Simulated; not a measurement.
# Ta5As4: structure and electronic properties, part 2 of 4

Aim: for Ta5As4, relax cell and atoms, compute bands, density of states and charges and compare with the cell as listed.

DFT PBE, scalar-relativistic, plane waves, PAW. Earlier steps stand in the parts before.

### 3 The relaxation

File input.yaml:

```yaml
crystal:
  lattice:
    - [-4.89875, 4.89875, 1.7148]
    - [4.89875, -4.89875, 1.7148]
    - [4.89875, 4.89875, -1.7148]
  atoms:
    - { symbol: Ta, position: [0.0, 0.0, 0.0] }
    - { symbol: Ta, position: [0.3682, 0.305, 0.6732] }
    - { symbol: Ta, position: [0.305, 0.6318, 0.9368] }
    - { symbol: Ta, position: [0.6318, 0.695, 0.3268] }
    - { symbol: Ta, position: [0.695, 0.3682, 0.0632] }
    - { symbol: As, position: [0.284, 0.0518, 0.3358] }
    - { symbol: As, position: [0.0518, 0.716, 0.7678] }
    - { symbol: As, position: [0.716, 0.9482, 0.6642] }
    - { symbol: As, position: [0.9482, 0.284, 0.2322] }
basis:
  ecutwfc: 420
kpoints:
  mp_grid: { grid: [12, 12, 12] }
hamiltonian:
  xc: pbe
scf:
  occupations: { method: gaussian, width: 0.1 }
output:
  forces: true
  stress: true
  eigenvalues: true
relax:
  adjacent_minimum: "off"
  f_tol: 0.005
  max_steps: 80
  cell: { stress_tol: 0.05 }
```

Started as:

```bash
> dft run input.yaml --threads 2 --pin off --max-ram 5120MiB --backend cpu --events-out ev --progress --plain --runs-dir out
```

The program printed:

```text
Warning: RAYON_NUM_THREADS=2 ignored (pool sized by the plan → 2); use --threads N
basis.fft_grid_basis auto: the FFT boxes are laid along the combinations [[1, 1, 0], [0, 1, 0], [0, 0, 1]] of the cell's own vectors, 3.430, 7.137 and 7.137 Å long. The dense box has 24×48×48 points. Along the cell's own vectors, as sized, it would have 48×48×48, 2.00 times as many. Of the 8 symmetry operations that the crystal satisfies within crystal.symmetry.tolerance (time reversal apart; of a slab, those that keep its plane) the dense box along the cell's own vectors carries 8, and the one as laid loses 6 of those. basis.fft_grid_basis: typed keeps the cell's own vectors: state it where this run's energies or levels are differenced outside the engine with another run's, or held beside a run that keeps those vectors.
Engine: dft, x86_64-unknown-linux-gnu
Pseudopotentials: kind: paw
Pseudopotential: Ta, paw, valence charge 13, recommended cutoff 420 eV (normal), Ta.paw
Pseudopotential: As, paw, valence charge 15, recommended cutoff 420 eV (normal), As.paw
Functional definition: PBE
  parameter kappa = 0.804
  parameter beta = 0.06672455060314922
  exchange = pbe_x(kappa = kappa, mu = beta*pi^2/3)
  correlation = pbe_c(beta = beta)
Crystal: 9 atoms, lattice volume = 164.605 Å³
Basis set: ecut = 420 eV, 3217 PW (Γ), FFT grids on a1+a2, a2, a3, exchange–correlation on 48×96×96 points (8 copies of the dense FFT grid, shifted against one another)
Bands: 75, of which v1, the nominal top of the filled ones, is band 63 counted from 1 (62 counted from 0)
Symmetry: 8 space group operations
Space group: I4/m (ITA 87), of the structure as read, at distance tolerance 5.5e-5 Å
k-points: 242 of 1728
Non-local potential: Ta, projectors of the file, l = 0: 3, l = 1: 2, l = 2: 2, l = 3: 1
Non-local potential: As, projectors of the file, l = 0: 2, l = 1: 2, l = 2: 3, l = 3: 1
PAW form: soft (Blöchl's): semilocal exchange-correlation on the pseudo side does not see the compensation charge
PAW one-centre angular grid: Ta, 590 points (default); XC on 64 Gauss nodes
PAW one-centre angular grid: As, 590 points (default); XC on 64 Gauss nodes
Initial density: superposition of atomic densities (neutral atoms: chi_scale 0, normalization atom), corrected by the library's trained network
Initial wavefunctions: pseudopotential atomic-orbital guess
Functional: x = pbe(κ = 0.804, μ = 0.2195149727645171), c = pbe(β = 0.06672455060314922)
SCF iter   1: F=—  HF=-69090.449977 eV  |F-HF|=—  |Δ(HF+E_count)|=         —  Δρ=2.60e-3  dr2=6.09e-3  ethr=1.77e-3  ⟨swp⟩=5.9  Hψ=66493  notcnv=0  defer=2
preconditioner: auto → LDOS  [metal: Δε(μ)=0.006 eV  Ē_g=6.925 eV  σ=0.100 eV  W_gap=0.04  n_scr=48 (ndim 8)  ℏωp=19.4 eV  f_vac=0.026  D(μ)=2.87/eV (n_scr^D=8)  β→1.0]
SCF iter   2: F=—  HF=-69090.452714 eV  |F-HF|=—  |Δ(HF+E_count)|=   2.74e-3  Δρ=7.21e-4  dr2=2.75e-3  ethr=4.87e-6  ⟨swp⟩=2.0  Hψ=36212  notcnv=0  defer=2
SCF iter   3: F=—  HF=-69090.452322 eV  |F-HF|=—  |Δ(HF+E_count)|=   3.92e-4  Δρ=3.45e-4  dr2=8.72e-4  ethr=2.20e-6  ⟨swp⟩=3.0  Hψ=32319  notcnv=0  defer=2
SCF iter   4: F=—  HF=-69090.452211 eV  |F-HF|=—  |Δ(HF+E_count)|=   1.11e-4  Δρ=1.32e-4  dr2=7.00e-5  ethr=6.97e-7  ⟨swp⟩=2.0  Hψ=20540  notcnv=0  defer=2
SCF iter   5: F=—  HF=-69090.452259 eV  |F-HF|=—  |Δ(HF+E_count)|=   4.79e-5  Δρ=2.91e-5  dr2=4.52e-6  ethr=5.60e-8  ⟨swp⟩=3.0  Hψ=30597  notcnv=0  defer=2
SCF iter   6: F=-69090.452258 eV  HF=-69090.452258 eV  |F-HF|=5.56e-8  |Δ(HF+E_count)|=   6.15e-7  Δρ=5.33e-6  dr2=8.03e-8  ethr=8.00e-11  ⟨swp⟩=9.0  Hψ=87745  notcnv=0
SCF 1 converged in 6 iterations: F = -69090.452258 eV  dr2 = 8.03e-8
relax step   1: F+E_penalty+E_count = -69090.45225843 eV  Δ(F+E_penalty+E_count) = +0.000e0 eV  max|allowed force component| = 2.536e-1 eV/Å  Δτ_max = 0.0000 Å  P = +4.270 GPa  Ω = 164.605 Å³  (6 SCF iters, dr2 threshold 1.00e-7 eV, accepted)
Crystal: 9 atoms, lattice volume = 177.021 Å³
Basis set: ecut = 420 eV, 3489 PW (Γ), FFT grids on a1+a2, a2, a3, exchange–correlation on 48×96×96 points (8 copies of the dense FFT grid, shifted against one another)
Initial density: handed on by an earlier stage of this run
Initial wavefunctions: those handed on with the density
iter 1 solved again at ethr=6.64e-4 eV; its pass at ethr=3.10e-3 eV (dr2=8.29e-1 eV) is discarded
SCF iter   1: F=—  HF=-69090.468495 eV  |F-HF|=—  |Δ(HF+E_count)|=         —  Δρ=9.23e-3  dr2=8.27e-1  ethr=6.64e-4  ⟨swp⟩=1.0  Hψ=96738  notcnv=0
preconditioner: auto → LDOS  [metal: Δε(μ)=0.006 eV  Ē_g=6.649 eV  σ=0.100 eV  W_gap=0.03  n_scr=48 (ndim 8)  ℏωp=18.7 eV  f_vac=0.038  D(μ)=3.02/eV (n_scr^D=8)  β→1.0]
SCF iter   2: F=—  HF=-69090.560803 eV  |F-HF|=—  |Δ(HF+E_count)|=   9.23e-2  Δρ=1.15e-2  dr2=1.37e0  ethr=6.62e-4  ⟨swp⟩=4.9  Hψ=44101  notcnv=0  defer=87
SCF iter   3: F=—  HF=-69090.340608 eV  |F-HF|=—  |Δ(HF+E_count)|=   2.20e-1  Δρ=2.60e-3  dr2=6.06e-2  ethr=6.62e-4  ⟨swp⟩=2.1  Hψ=25911  notcnv=0  defer=1281
SCF iter   4: F=—  HF=-69090.330024 eV  |F-HF|=—  |Δ(HF+E_count)|=   1.06e-2  Δρ=2.81e-4  dr2=3.47e-4  ethr=4.85e-5  ⟨swp⟩=2.0  Hψ=21792  notcnv=0  defer=1284
SCF iter   5: F=—  HF=-69090.329988 eV  |F-HF|=—  |Δ(HF+E_count)|=   3.61e-5  Δρ=7.94e-5  dr2=1.28e-5  ethr=2.77e-7  ⟨swp⟩=2.1  Hψ=32248  notcnv=0  defer=1311
SCF iter   6: F=-69090.329990 eV  HF=-69090.329990 eV  |F-HF|=1.72e-7  |Δ(HF+E_count)|=   2.18e-6  Δρ=2.04e-5  dr2=7.66e-7  ethr=7.20e-10  ⟨swp⟩=12.4  Hψ=100239  notcnv=0
SCF 2 converged in 6 iterations: F = -69090.329990 eV  dr2 = 7.66e-7
relax step   2: F+E_penalty+E_count = -69090.32999030 eV  Δ(F+E_penalty+E_count) = +1.223e-1 eV  max|allowed force component| = 1.947e-1 eV/Å  Δτ_max = 0.0379 Å  P = -6.357 GPa  Ω = 177.021 Å³  energy of the carried Pulay correction = -3.424e-3 eV  (6 SCF iters, dr2 threshold 9.00e-7 eV, rejected (line search))
Crystal: 9 atoms, lattice volume = 168.972 Å³
Basis set: ecut = 420 eV, 3321 PW (Γ), FFT grids on a1+a2, a2, a3, exchange–correlation on 48×96×96 points (8 copies of the dense FFT grid, shifted against one another)
iter 1 solved again at ethr=3.23e-4 eV; its pass at ethr=3.10e-3 eV (dr2=4.03e-1 eV) is discarded
SCF iter   1: F=—  HF=-69090.575364 eV  |F-HF|=—  |Δ(HF+E_count)|=         —  Δρ=6.77e-3  dr2=4.03e-1  ethr=3.23e-4  ⟨swp⟩=1.0  Hψ=98201  notcnv=0
preconditioner: auto → LDOS  [metal: Δε(μ)=0.009 eV  Ē_g=6.740 eV  σ=0.100 eV  W_gap=0.05  n_scr=48 (ndim 8)  ℏωp=19.2 eV  f_vac=0.024  D(μ)=2.96/eV (n_scr^D=8)  β→1.0]
SCF iter   2: F=—  HF=-69090.602798 eV  |F-HF|=—  |Δ(HF+E_count)|=   2.74e-2  Δρ=7.43e-3  dr2=5.64e-1  ethr=3.23e-4  ⟨swp⟩=4.2  Hψ=42913  notcnv=0  defer=26
SCF iter   3: F=—  HF=-69090.510418 eV  |F-HF|=—  |Δ(HF+E_count)|=   9.24e-2  Δρ=1.36e-3  dr2=1.39e-2  ethr=3.23e-4  ⟨swp⟩=2.0  Hψ=25854  notcnv=0  defer=1107
SCF iter   4: F=—  HF=-69090.508132 eV  |F-HF|=—  |Δ(HF+E_count)|=   2.29e-3  Δρ=2.20e-4  dr2=1.47e-4  ethr=1.11e-5  ⟨swp⟩=2.0  Hψ=22226  notcnv=0  defer=1107
SCF iter   5: F=—  HF=-69090.508134 eV  |F-HF|=—  |Δ(HF+E_count)|=   1.91e-6  Δρ=6.06e-5  dr2=1.08e-5  ethr=1.17e-7  ⟨swp⟩=2.0  Hψ=25330  notcnv=0  defer=1107
SCF iter   6: F=—  HF=-69090.508186 eV  |F-HF|=—  |Δ(HF+E_count)|=   5.14e-5  Δρ=1.19e-5  dr2=1.95e-7  ethr=8.67e-9  ⟨swp⟩=2.5  Hψ=28146  notcnv=0  defer=1158
SCF iter   7: F=—  HF=-69090.508186 eV  |F-HF|=—  |Δ(HF+E_count)|=   1.27e-7  Δρ=3.25e-6  dr2=2.40e-8  ethr=1.56e-10  ⟨swp⟩=2.0  Hψ=25470  notcnv=0  defer=1161
SCF iter   8: F=—  HF=-69090.508186 eV  |F-HF|=—  |Δ(HF+E_count)|=   3.78e-9  Δρ=7.07e-7  dr2=1.02e-9  ethr=1.92e-11  ⟨swp⟩=2.0  Hψ=24667  notcnv=0  defer=1161
SCF iter   9: F=-69090.508186 eV  HF=-69090.508186 eV  |F-HF|=0.00e0  |Δ(HF+E_count)|=  3.49e-10  Δρ=1.45e-7  dr2=3.42e-11  ethr=1.00e-12  ⟨swp⟩=11.3  Hψ=86277  notcnv=0
SCF 3 converged in 9 iterations: F = -69090.508186 eV  dr2 = 3.42e-11
relax step   3: F+E_penalty+E_count = -69090.50818590 eV  Δ(F+E_penalty+E_count) = -5.593e-2 eV  max|allowed force component| = 1.505e-2 eV/Å  Δτ_max = 0.0076 Å  P = -0.306 GPa  Ω = 168.972 Å³  energy of the carried Pulay correction = -1.233e-3 eV  (9 SCF iters, accepted)
[... 10 lines left out ...]
relax step   4: F+E_penalty+E_count = -69090.50885419 eV  Δ(F+E_penalty+E_count) = -6.683e-4 eV  max|allowed force component| = 6.260e-3 eV/Å  Δτ_max = 0.0036 Å  P = -0.019 GPa  Ω = 168.547 Å³  energy of the carried Pulay correction = -1.114e-3 eV  (5 SCF iters, dr2 threshold 3.37e-7 eV, accepted)
[... 9 lines left out ...]
relax step   5: F+E_penalty+E_count = -69090.50887754 eV  Δ(F+E_penalty+E_count) = -2.336e-5 eV  max|allowed force component| = 2.657e-3 eV/Å  Δτ_max = 0.0005 Å  P = +0.003 GPa  Ω = 168.509 Å³  energy of the carried Pulay correction = -1.104e-3 eV  (5 SCF iters, dr2 threshold 2.45e-9 eV, accepted)
Basis set: ecut = 420 eV, 3289 PW (Γ), FFT grids on a1+a2, a2, a3, exchange–correlation on 48×100×100 points (8 copies of the dense FFT grid, shifted against one another)
Initial wavefunctions: pseudopotential atomic-orbital guess (no wavefunctions were taken with the density)
iter 1 solved again at ethr=1.89e-8 eV; its pass at ethr=3.10e-3 eV (dr2=2.37e-5 eV) is discarded
SCF iter   1: F=—  HF=-69090.509730 eV  |F-HF|=—  |Δ(HF+E_count)|=         —  Δρ=1.72e-4  dr2=1.30e-6  ethr=1.89e-8  ⟨swp⟩=4.0  Hψ=124723  notcnv=0
preconditioner: auto → LDOS  [metal: Δε(μ)=0.003 eV  Ē_g=6.795 eV  σ=0.100 eV  W_gap=0.02  n_scr=48 (ndim 8)  ℏωp=19.2 eV  f_vac=0.027  D(μ)=2.91/eV (n_scr^D=8)  β→1.0]
SCF iter   2: F=—  HF=-69090.510078 eV  |F-HF|=—  |Δ(HF+E_count)|=   3.49e-4  Δρ=5.38e-6  dr2=1.14e-7  ethr=1.04e-9  ⟨swp⟩=2.0  Hψ=32043  notcnv=0
SCF iter   3: F=—  HF=-69090.510078 eV  |F-HF|=—  |Δ(HF+E_count)|=   1.64e-7  Δρ=4.91e-6  dr2=1.05e-7  ethr=9.12e-11  ⟨swp⟩=2.0  Hψ=32123  notcnv=0
SCF iter   4: F=—  HF=-69090.510078 eV  |F-HF|=—  |Δ(HF+E_count)|=   5.54e-8  Δρ=1.27e-6  dr2=4.68e-9  ethr=8.40e-11  ⟨swp⟩=2.0  Hψ=32029  notcnv=0
SCF iter   5: F=—  HF=-69090.510078 eV  |F-HF|=—  |Δ(HF+E_count)|=   1.37e-9  Δρ=3.25e-7  dr2=5.89e-10  ethr=3.74e-12  ⟨swp⟩=2.0  Hψ=31999  notcnv=0
SCF iter   6: F=-69090.510078 eV  HF=-69090.510078 eV  |F-HF|=0.00e0  |Δ(HF+E_count)|=  5.82e-11  Δρ=6.78e-8  dr2=1.24e-11  ethr=1.00e-12  ⟨swp⟩=6.0  Hψ=71921  notcnv=0
SCF 6 converged in 6 iterations: F = -69090.510078 eV  dr2 = 1.24e-11
relax step   6: F+E_penalty+E_count = -69090.51007836 eV  Δ(F+E_penalty+E_count) = -1.201e-3 eV  max|allowed force component| = 2.644e-3 eV/Å  Δτ_max = 0.0000 Å  P = +0.010 GPa  Ω = 168.509 Å³  stress off target by 1.20e-2 GPa  SCF on the basis re-selected at this cell (its energy is not comparable with the rows above)  (6 SCF iters)
basis re-selected at this cell: Δ(F+E_penalty+E_count) = -1.201e-3 eV, ΔP = +0.007 GPa vs the last step (what re-selecting the basis moved, of the pressure what is left beyond the Pulay correction that the steps carried, after the strain that the cell walked since its last selection, with what the two solves' SCF thresholds leave and, on support functions, any second-order correction that the steps lacked; it is no measure of the basis error at this ecutwfc). The dense FFT grid was sized anew with the basis: this SCF ran on 24×50×50 points, the steps before it on 24×48×48, so part of this shift can come from that change (see relax.cell in the input reference). This SCF's stress stands 1.20e-2 GPa from its target on what of the cell is left free (relax.cell.stress_tol is 5.00e-2 GPa) and its largest allowed force component is 2.64e-3 eV/Å (relax.f_tol is 5.00e-3 eV/Å): within both
SCF converged after 6 iterations
Free energy (F): -69090.510078 eV
Harris-Foulkes:  -69090.510078 eV  (|F-HF|=0.00e0)
Internal energy: -69090.495548 eV  (E = F + TS)
E sigma→0 (E₀):  -69090.502813 eV
Entropy (-TS):   -0.014531 eV (-1.615 meV/atom)
Fermi energy:    15.607056 eV
--- Per-component energies (eV) ---
  E_band       = -1372.953618
  E_kinetic    = 2248.891405
  E_local      = -9753.637701  (includes V_loc(G=0)·N_el)
  E_nonlocal   = -2607.987475
  E_hartree    = 4862.534403
  E_xc         = -1413.219637
  E_vxc        = -1343.001632  (∫ρ·V_xc dr)
  E_paw        = -49327.113579  (= ΣΔE_a)
  E_vpaw       = 357.712042  (= ΣTr[D̂ρ^β])
  E_aug_tail   = 0.000811  (compensation charges beyond the density's cutoff)
  E_ewald      = -13099.963775
  E_smearing   = -0.014531  (= −TS)
  E_closure    = 0.000000  (closes the sum)
  Σ components = -69090.510078   (vs F -69090.510078, Δ=0.00e0)
--- Forces (eV/Å), atoms counted from 1 ---
  atom   1  Ta     0.00000000     0.00000000     0.00000000
  atom   2  Ta     0.00006779     0.00264392     0.00000000
  atom   3  Ta    -0.00264392     0.00006779     0.00000000
  atom   4  Ta    -0.00006779    -0.00264392     0.00000000
  atom   5  Ta     0.00264392    -0.00006779     0.00000000
  atom   6  As    -0.00078759     0.00154646     0.00000000
  atom   7  As    -0.00154646    -0.00078759     0.00000000
  atom   8  As     0.00078759    -0.00154646     0.00000000
  atom   9  As     0.00154646     0.00078759     0.00000000
  max |Σ_I F_I| component: 3.90e-18 eV/Å
--- Stress (GPa, compression-positive) ---
        0.012039       0.000000       0.000000
       -0.000000       0.012039       0.000000
        0.000000       0.000000       0.004955
  P = ⅓ Tr σ = 0.0097 GPa (0.097 kbar)
--- Band table (eV; the first three rows and the last of 242) ---
  k-point 0: bands = ["-52.2719", "-52.2591", "-52.2461", "-52.2461", "-51.8201", "-19.8706", "-19.8667", "-19.8664", "-19.8663", "-19.8663", "-19.8650", "-19.8650", "-19.8623", "-19.8472", "-19.8442", "-19.8396", "-19.8396", "-19.8349", "-19.8349", "-19.8335", "-19.8306", "-19.8299", "-19.8223", "-19.8190", "-19.8190", "-18.9833", "-18.9711", "-18.9711", "-18.8930", "-18.7727", "-18.7710", "-18.7710", "-18.7673", "-18.7673", "-18.7654", "-18.7059", "-18.6753", "-18.2109", "-18.2109", "-18.1384", "2.6054", "4.1493", "4.1493", "4.7973", "8.8352", "9.5874", "10.2709", "10.2709", "11.8725", "12.8636", "12.9029", "13.0564", "13.0564", "13.3576", "13.5061", "13.5061", "14.4439", "14.4439", "14.4521", "14.8748", "15.1317", "15.1317", "15.2177", "16.1604", "16.9210", "16.9824", "17.6539", "18.3127", "18.3127", "18.6160", "18.6557", "18.6557", "18.6984", "18.9248", "19.1012"]
  k-point 1: bands = ["-52.2717", "-52.2593", "-52.2462", "-52.2462", "-51.8201", "-19.8708", "-19.8668", "-19.8666", "-19.8664", "-19.8663", "-19.8652", "-19.8648", "-19.8622", "-19.8471", "-19.8442", "-19.8395", "-19.8395", "-19.8358", "-19.8351", "-19.8326", "-19.8305", "-19.8296", "-19.8224", "-19.8190", "-19.8189", "-18.9919", "-18.9721", "-18.9647", "-18.8908", "-18.7865", "-18.7798", "-18.7710", "-18.7678", "-18.7600", "-18.7565", "-18.6941", "-18.6756", "-18.2144", "-18.2109", "-18.1387", "2.6248", "4.1090", "4.1601", "4.7904", "8.8643", "9.5833", "10.2416", "10.3381", "11.8600", "12.7737", "12.9054", "13.0236", "13.1360", "13.3924", "13.4913", "13.5252", "14.2535", "14.3961", "14.5795", "14.9763", "15.0411", "15.1507", "15.3154", "16.1789", "16.9163", "16.9587", "17.5650", "18.2257", "18.2566", "18.2936", "18.6269", "18.6523", "18.8074", "18.9431", "19.2175"]
  k-point 2: bands = ["-52.2712", "-52.2598", "-52.2462", "-52.2461", "-51.8200", "-19.8710", "-19.8670", "-19.8669", "-19.8665", "-19.8664", "-19.8656", "-19.8644", "-19.8621", "-19.8469", "-19.8444", "-19.8394", "-19.8393", "-19.8370", "-19.8357", "-19.8312", "-19.8303", "-19.8289", "-19.8229", "-19.8189", "-19.8187", "-19.0063", "-18.9741", "-18.9554", "-18.8856", "-18.7996", "-18.7970", "-18.7711", "-18.7688", "-18.7564", "-18.7414", "-18.6767", "-18.6676", "-18.2241", "-18.2109", "-18.1396", "2.6824", "3.9978", "4.1921", "4.7664", "8.9432", "9.5919", "10.1583", "10.5139", "11.8321", "12.6088", "12.9155", "12.9748", "13.2578", "13.4112", "13.4484", "13.5770", "14.0587", "14.3209", "14.6761", "14.9378", "15.1545", "15.2088", "15.4357", "16.2437", "16.8986", "16.8996", "17.3450", "17.7601", "18.1518", "18.2565", "18.4949", "18.6598", "18.9011", "18.9298", "19.2549"]
  k-point 241: bands = ["-52.2634", "-52.2634", "-52.2548", "-52.2419", "-51.8199", "-19.8730", "-19.8730", "-19.8684", "-19.8662", "-19.8647", "-19.8647", "-19.8640", "-19.8627", "-19.8450", "-19.8450", "-19.8441", "-19.8420", "-19.8325", "-19.8308", "-19.8308", "-19.8282", "-19.8282", "-19.8238", "-19.8203", "-19.8175", "-19.0291", "-19.0291", "-18.9590", "-18.8536", "-18.8435", "-18.8243", "-18.8243", "-18.7484", "-18.6892", "-18.6892", "-18.6463", "-18.5446", "-18.2728", "-18.2728", "-18.1485", "3.6790", "3.6790", "3.8414", "3.9695", "9.5695", "10.1376", "10.9129", "10.9708", "10.9708", "12.0995", "12.6046", "12.6046", "13.1928", "13.2586", "13.3388", "13.3388", "14.1139", "14.6521", "14.6521", "15.2986", "15.3031", "15.5252", "15.9753", "15.9753", "16.7266", "16.8333", "16.8333", "16.9989", "17.0932", "17.3108", "18.1623", "18.2369", "18.2369", "18.4172", "19.5550"]
--- Relaxed structure (5 steps of the walk, 4 accepted, 1 SCFs on fresh bases) ---
  F+E_penalty+E_count = -69090.51007836 eV   max|allowed force component| = 2.644e-3 eV/Å   (the final SCF, on the basis selected at the relaxed cell)
  cell:  # Å, volume = 168.5086 Å³
    - [-4.945674300995842, 4.945674300995842, 1.722309115267017]
    - [4.945674300995842, -4.945674300995842, 1.722309115267017]
    - [4.945674300995842, 4.945674300995842, -1.722309115267017]
  atoms:
    - { symbol: Ta, position: [3.0585499748322315e-20, -1.9673085265252623e-20, 1.0912414483069738e-20] }
    - { symbol: Ta, position: [0.3684225519392691, 0.305750356917594, 0.6741729088568631] }
    - { symbol: Ta, position: [0.30575035691759406, 0.6315774480607311, 0.937327804978325] }
    - { symbol: Ta, position: [0.6315774480607309, 0.694249643082406, 0.325827091143137] }
    - { symbol: Ta, position: [0.694249643082406, 0.3684225519392691, 0.06267219502167512] }
    - { symbol: As, position: [0.284724867765306, 0.052131237616800885, 0.336856105382107] }
    - { symbol: As, position: [0.05213123761680086, 0.715275132234694, 0.767406369851495] }
    - { symbol: As, position: [0.715275132234694, 0.947868762383199, 0.6631438946178931] }
    - { symbol: As, position: [0.947868762383199, 0.2847248677653059, 0.232593630148505] }
```

It took 4.5 min on 2 threads of Intel Xeon 6975P-C (Granite Rapids), shared host; peak memory 2 GiB.

Relaxation path:

| step | E - E(step 1) (eV/cell) | largest force component (eV/Å) | pressure (GPa) | volume (Å³) |
| --- | --- | --- | --- | --- |
| 1 | 0.0000 | 0.2536 | 4.27 | 164.61 |
| 2 | 0.1223 | 0.1947 | -6.36 | 177.02 |
| 3 | -0.0559 | 0.0151 | -0.31 | 168.97 |
| 4 | -0.0566 | 0.0063 | -0.02 | 168.55 |
| 5 | -0.0566 | 0.0027 | 0.00 | 168.51 |
| 6 | -0.0578 | 0.0026 | 0.01 | 168.51 |

Step 1 is the start. Step 6 repeats the geometry before it on a plane-wave basis chosen anew for that cell, so its energy need not be comparable with the rows above. Step 2 was tried and not accepted.

Lengths and angles in the start's conventional setting:

|  | before | after | change |
| --- | --- | --- | --- |
| a (Å) | 9.797 | 9.891 | +1.0 % |
| b (Å) | 9.797 | 9.891 | +1.0 % |
| c (Å) | 3.430 | 3.445 | +0.4 % |
| volume (Å³/atom) | 18.29 | 18.72 | +2.4 % |
| shortest distance (Å) | 2.614 | 2.642 | +1.0 % |
| space group (0.01 Å) | I4/m | I4/m | same |

The run keeps the 8 symmetry operations of the start, so it could not have lowered the symmetry.

[end of part 2 of 4]
